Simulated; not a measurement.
**NbRu: how the settings move a relaxation**

How sensitive is a relaxation of NbRu to its settings? A reference run comes first, then one run with altered input.

Method: reference: DFT, PBEsol, PAW with the program's default frozen-core files, scalar-relativistic; relaxation of cell and atoms.

2 further runs of the same task are left out: 2 that didn't finish. Runs told in other sessions of the task aren't counted.

## Step 1: Starting point

The structure is tetragonal, space group P4/mmm (No. 123). Conventional cell: a = 3.000 Å, b = 3.000 Å, c = 3.380 Å, α = 90.00°, β = 90.00°, γ = 90.00°. Nb (site symmetry 4/mmm) is surrounded by 8 Ru at 2.71 Å and 4 Nb at 3.00 Å. Ru (site symmetry 4/mmm) has 8 Nb at 2.71 Å and 4 Ru at 3.00 Å in its first shell of neighbours.

Structure file:

```
CELL_PARAMETERS angstrom
3.00000 0.00000 0.00000
0.00000 3.00000 0.00000
0.00000 0.00000 3.38000
ATOMIC_POSITIONS crystal
Nb 0.00000 0.00000 0.00000
Ru 0.50000 0.50000 0.50000
```

## Step 2: Baseline

input.yaml reads:

```yaml
crystal:
  lattice:
    - [3.0, 0.0, 0.0]
    - [0.0, 3.0, 0.0]
    - [0.0, 0.0, 3.38]
  atoms:
    - { symbol: Nb, position: [0.0, 0.0, 0.0] }
    - { symbol: Ru, position: [0.5, 0.5, 0.5] }
kpoints:
  mp_grid: { grid: [14, 14, 12] }
scf:
  occupations: { method: fermi_dirac, width: 0.1 }
hamiltonian:
  xc: pbesol
  pseudopotentials: { kind: paw }
relax:
  f_tol: 0.002
  max_steps: 80
  cell: {}
output:
  forces: true
  stress: true
```

Run with:

```
$ dft run input.yaml --threads 1 --pin off --max-ram 3072MiB --backend cpu --events-out ev --progress --plain --runs-dir out
```

From the output:

```text
[...]
Basis set: ecut = 420 eV, 595 PW (Γ), exchange–correlation on 48×48×48 points (8 copies of the dense FFT grid, shifted against one another)
[...]
k-points: 252 of 2352
[...]
SCF iter   1: F=—  HF=-10312.333029 eV  |F-HF|=—  |Δ(HF+E_count)|=         —  Δρ=6.15e-3  dr2=7.94e-3  ethr=1.77e-3  ⟨swp⟩=5.0  Hψ=19760  notcnv=0
preconditioner: auto → none  [metal: Δε(μ)=0.006 eV  Ē_g=5.318 eV  σ=0.100 eV  W_gap=0.01  n_scr=6 (ndim 8)  ℏωp=24.3 eV  f_vac=0.000  D(μ)=2.21/eV (n_scr^D=26)  sad-step TF]
SCF iter   2: F=—  HF=-10312.331901 eV  |F-HF|=—  |Δ(HF+E_count)|=   1.13e-3  Δρ=3.20e-3  dr2=2.41e-3  ethr=2.74e-5  ⟨swp⟩=2.0  Hψ=9856  notcnv=0
[...]
relax step   1: F+E_penalty+E_count = -10312.33113214 eV  Δ(F+E_penalty+E_count) = +0.000e0 eV  max|allowed force component| = 4.733e-30 eV/Å  Δτ_max = 0.0000 Å  P = +4.732 GPa  Ω = 30.420 Å³  (6 SCF iters, dr2 threshold 1.00e-7 eV, accepted)
[...]
Basis set: ecut = 420 eV, 643 PW (Γ), exchange–correlation on 48×48×48 points (8 copies of the dense FFT grid, shifted against one another)
[...]
relax step   2: F+E_penalty+E_count = -10312.31531981 eV  Δ(F+E_penalty+E_count) = +1.581e-2 eV  max|allowed force component| = 2.840e-29 eV/Å  Δτ_max = 0.0000 Å  P = -7.480 GPa  Ω = 31.961 Å³  energy of the carried Pulay correction = -3.386e-4 eV  (6 SCF iter
[...]
relax step   3: F+E_penalty+E_count = -10312.33958729 eV  Δ(F+E_penalty+E_count) = -8.455e-3 eV  max|allowed force component| = 9.466e-30 eV/Å  Δτ_max = 0.0000 Å  P = -0.237 GPa  Ω = 31.000 Å³  energy of the carried Pulay correction = -1.301e-4 eV  (8 SCF iter
[...]
relax step   4: F+E_penalty+E_count = -10312.33961543 eV  Δ(F+E_penalty+E_count) = -2.813e-5 eV  max|allowed force component| = 3.155e-30 eV/Å  Δτ_max = 0.0000 Å  P = -0.007 GPa  Ω = 30.972 Å³  energy of the carried Pulay correction = -1.239e-4 eV  (6 SCF iter
[...]
SCF iter   7: F=-10312.339733 eV  HF=-10312.339733 eV  |F-HF|=1.82e-12  |Δ(HF+E_count)|=  1.82e-12  Δρ=2.59e-9  dr2=4.33e-16  ethr=1.00e-12  ⟨swp⟩=1.0  Hψ=4788  notcnv=0
SCF iter   8: F=-10312.339733 eV  HF=-10312.339733 eV  |F-HF|=0.00e0  |Δ(HF+E_count)|=  1.82e-12  Δρ=5.02e-10  dr2=2.70e-17  ethr=1.00e-12  ⟨swp⟩=2.0  Hψ=12976  notcnv=0
[...]
relax step   5: F+E_penalty+E_count = -10312.33973286 eV  Δ(F+E_penalty+E_count) = -1.174e-4 eV  max|allowed force component| = 9.269e-30 eV/Å  Δτ_max = 0.0000 Å  P = -0.010 GPa  Ω = 30.972 Å³  stress off target by 9.90e-3 GPa  SCF on the basis re-selected at 
[...]
SCF converged after 8 iterations
Free energy (F): -10312.339733 eV
[...]
E sigma→0 (E₀):  -10312.302955 eV
[...]
Fermi energy:    21.116061 eV
[...]
  P = ⅓ Tr σ = -0.0097 GPa (-0.097 kbar)
--- Relaxed structure (4 steps of the walk, 3 accepted, 1 SCFs on fresh bases) ---
[...]
```

It took 12 s on 1 thread of AMD EPYC 9R45 (Zen 5), shared host; peak memory 0.49 GiB.

## Step 3: A run with other settings

Edit input.yaml of step 2 so:

```diff
@@ -8,2 +8,3 @@
     - { symbol: Ru, position: [0.5, 0.5, 0.5] }
+  symmetry: { detect: false }
 kpoints:
@@ -12,2 +13,3 @@
   occupations: { method: fermi_dirac, width: 0.1 }
+  convergence: { dr2_threshold: 0.0001 }
 hamiltonian:
@@ -15,2 +17,3 @@
   pseudopotentials: { kind: paw }
+  dispersion: d3bj
 relax:
```

Run with:

```
$ dft run input.yaml --threads 1 --pin off --max-ram 3072MiB --backend cpu --events-out ev --progress --plain --runs-dir out
```

Output (excerpt; [...] marks lines left out):

```text
Warning: scf.convergence.dr2_threshold = 1e-4 eV is looser than this run's default, which is 1e-7 eV or tighter. The error in the forces grows as the threshold's square root, so leave the key out unless less accurate forces are enough
Warning: relax.cell: scf.convergence.dr2_threshold = 1e-4 eV is looser than the 2e-10 eV advised for a relaxation that steers and ends on the stress (1e-10 eV for each atom of the cell: 2). What an SCF threshold leaves in a stress goes as its square root, and in the free energy as the [...]
the start keeps a symmetry that the run doesn't impose, so 2 atoms are moved at random by 1.00e-2 Å, to let the relaxation leave a saddle point. relax.escape_saddle: false keeps them in place
[...]
Pseudopotentials: kind: paw
Pseudopotential: Nb, paw, valence charge 13, recommended cutoff 420 eV (normal), Nb.paw
Pseudopotential: Ru, paw, valence charge 16, recommended cutoff 420 eV (normal), Ru.paw
Functional definition: PBEsol
[...]
Crystal: 2 atoms, lattice volume = 30.420 Å³
Basis set: ecut = 420 eV, 595 PW (Γ), exchange–correlation on 48×48×48 points (8 copies of the dense FFT grid, shifted against one another)
Bands: 19, of which v1, the nominal top of the filled ones, is band 15 counted from 1 (14 counted from 0)
Symmetry: 1 space group operations
k-points: 1180 of 2352 (time reversal used)
[...]
SCF iter   1: F=—  HF=-10313.723469 eV  |F-HF|=—  |Δ(HF+E_count)|=         —  Δρ=6.15e-3  dr2=7.93e-3  ethr=1.77e-3  ⟨swp⟩=5.0  Hψ=91421  notcnv=0
[...]
relax step   1: F+E_penalty+E_count = -10313.72160237 eV  Δ(F+E_penalty+E_count) = +0.000e0 eV  max|allowed force component| = 9.368e-2 eV/Å  Δτ_max = 0.0000 Å  P = -2.634 GPa  Ω = 30.420 Å³  (6 SCF iters, accepted)
[...]
relax step   4: F+E_penalty+E_count = -10313.72572696 eV  Δ(F+E_penalty+E_count) = -2.432e-4 eV  max|allowed force component| = 4.482e-4 eV/Å  Δτ_max = 0.0046 Å  P = -0.014 GPa  Ω = 30.119 Å³  energy of the carried Pulay correction = +6.742e-5 eV  (6 SCF iters, accepted)
[...]
relax step   5: F+E_penalty+E_count = -10313.72566267 eV  Δ(F+E_penalty+E_count) = +6.429e-5 eV  max|allowed force component| = 4.508e-4 eV/Å  Δτ_max = 0.0000 Å  P = -0.012 GPa  Ω = 30.119 Å³  stress off target by 1.74e-2 GPa  SCF on the basis re-selected at this cell (its energy is not [...]
WARN: the relaxation ended near the 16 symmetry operations of its rattled start. A stable structure does so, and so can a saddle point along a move or strain that wasn't checked. `relax.random_displacement` or `relax.escape_saddle: true` tries the moves, and a distorted `crystal.lattice` a strain
SCF converged after 6 iterations
Free energy (F): -10313.725663 eV
[...]
E sigma→0 (E₀):  -10313.689696 eV
Entropy (-TS):   -0.071934 eV (-35.967 meV/atom)
Fermi energy:    21.822006 eV
[...]
--- Forces (eV/Å), atoms counted from 1 ---
  atom   1  Nb     0.00002174     0.00033715     0.00045089
  atom   2  Ru    -0.00002175    -0.00033716    -0.00045066
[...]
--- Stress (GPa, compression-positive) ---
       -0.016995       0.000851       0.000308
        0.000851      -0.012821       0.006058
        0.000308       0.006058      -0.007253
  P = ⅓ Tr σ = -0.0124 GPa (-0.124 kbar)
--- Relaxed structure (4 steps of the walk, 3 accepted, 1 SCFs on fresh bases) ---
  F+E_penalty+E_count = -10313.72566267 eV   max|allowed force component| = 4.508e-4 eV/Å   (the final SCF, on the basis selected at the relaxed cell)
  cell:  # Å, volume = 30.1194 Å³
    - [2.9985727547503234, -1.954957096986413e-5, -7.291361451115227e-6]
    - [-1.954957096986413e-5, 2.998483768213152, -0.00014202804972853804]
    - [-8.214933901589823e-6, -0.0001600182693608195, 3.349883982361595]
  atoms:
    - { symbol: Nb, position: [0.00046073794545290294, -0.0001607089611398094, 0.0003127841681392766] }
    - { symbol: Ru, position: [0.5004621167566983, 0.4998606847454369, 0.5003447309661678] }
```

Wall time 78 s (1 thread of AMD EPYC 9R45 (Zen 5), shared host); peak memory 1 GiB.

## Step 4: Checking the result

This run ends as converged, with warnings (displaced walk ended near start symmetry, force scf threshold loose, relaxation start displaced). Its log warns: «scf.convergence.dr2_threshold = 1e-4 eV is looser than this run's default, which is 1e-7 eV or tighter. The error in the forces grows as the threshold's square root ...»

The threshold asked is loose, but the program put off the close and ended at dr2 = 1.0e-14, so little accuracy was lost here.

The way back: delete scf.convergence.dr2_threshold (the default then holds).

Changing the use of symmetry, convergence setting and dispersion term moves the energy by -693.0 meV/atom, and the final volume goes from 30.97 to 30.12 Å³. The dispersion term adds attraction between atoms. Cost: 30 SCF cycles against 34, 78 s against 12 s.

## Step 5: All runs together

| run | ending | energy change | pressure (GPa) | gap (eV) | force (eV/Å) | cycles | time |
| --- | --- | --- | --- | --- | --- | --- | --- |
| reference | converged | 0 | 0.0 | 0.00 | 0.00 | 34 | 12 s |
| 1: symmetry.detect false, dr2_threshold 0.0001, dispersion d3bj | converged | -693.0 meV/atom (offset of the dispersion model) | 0.0 | 0.00 | 0.00 | 30 | 78 s |

**Reading.** Changing the use of symmetry, convergence setting and dispersion term moves the energy by -693.0 meV/atom, and the final volume goes from 30.97 to 30.12 Å³. The dispersion term adds attraction between atoms. Cost: 30 SCF cycles against 34, 78 s against 12 s.
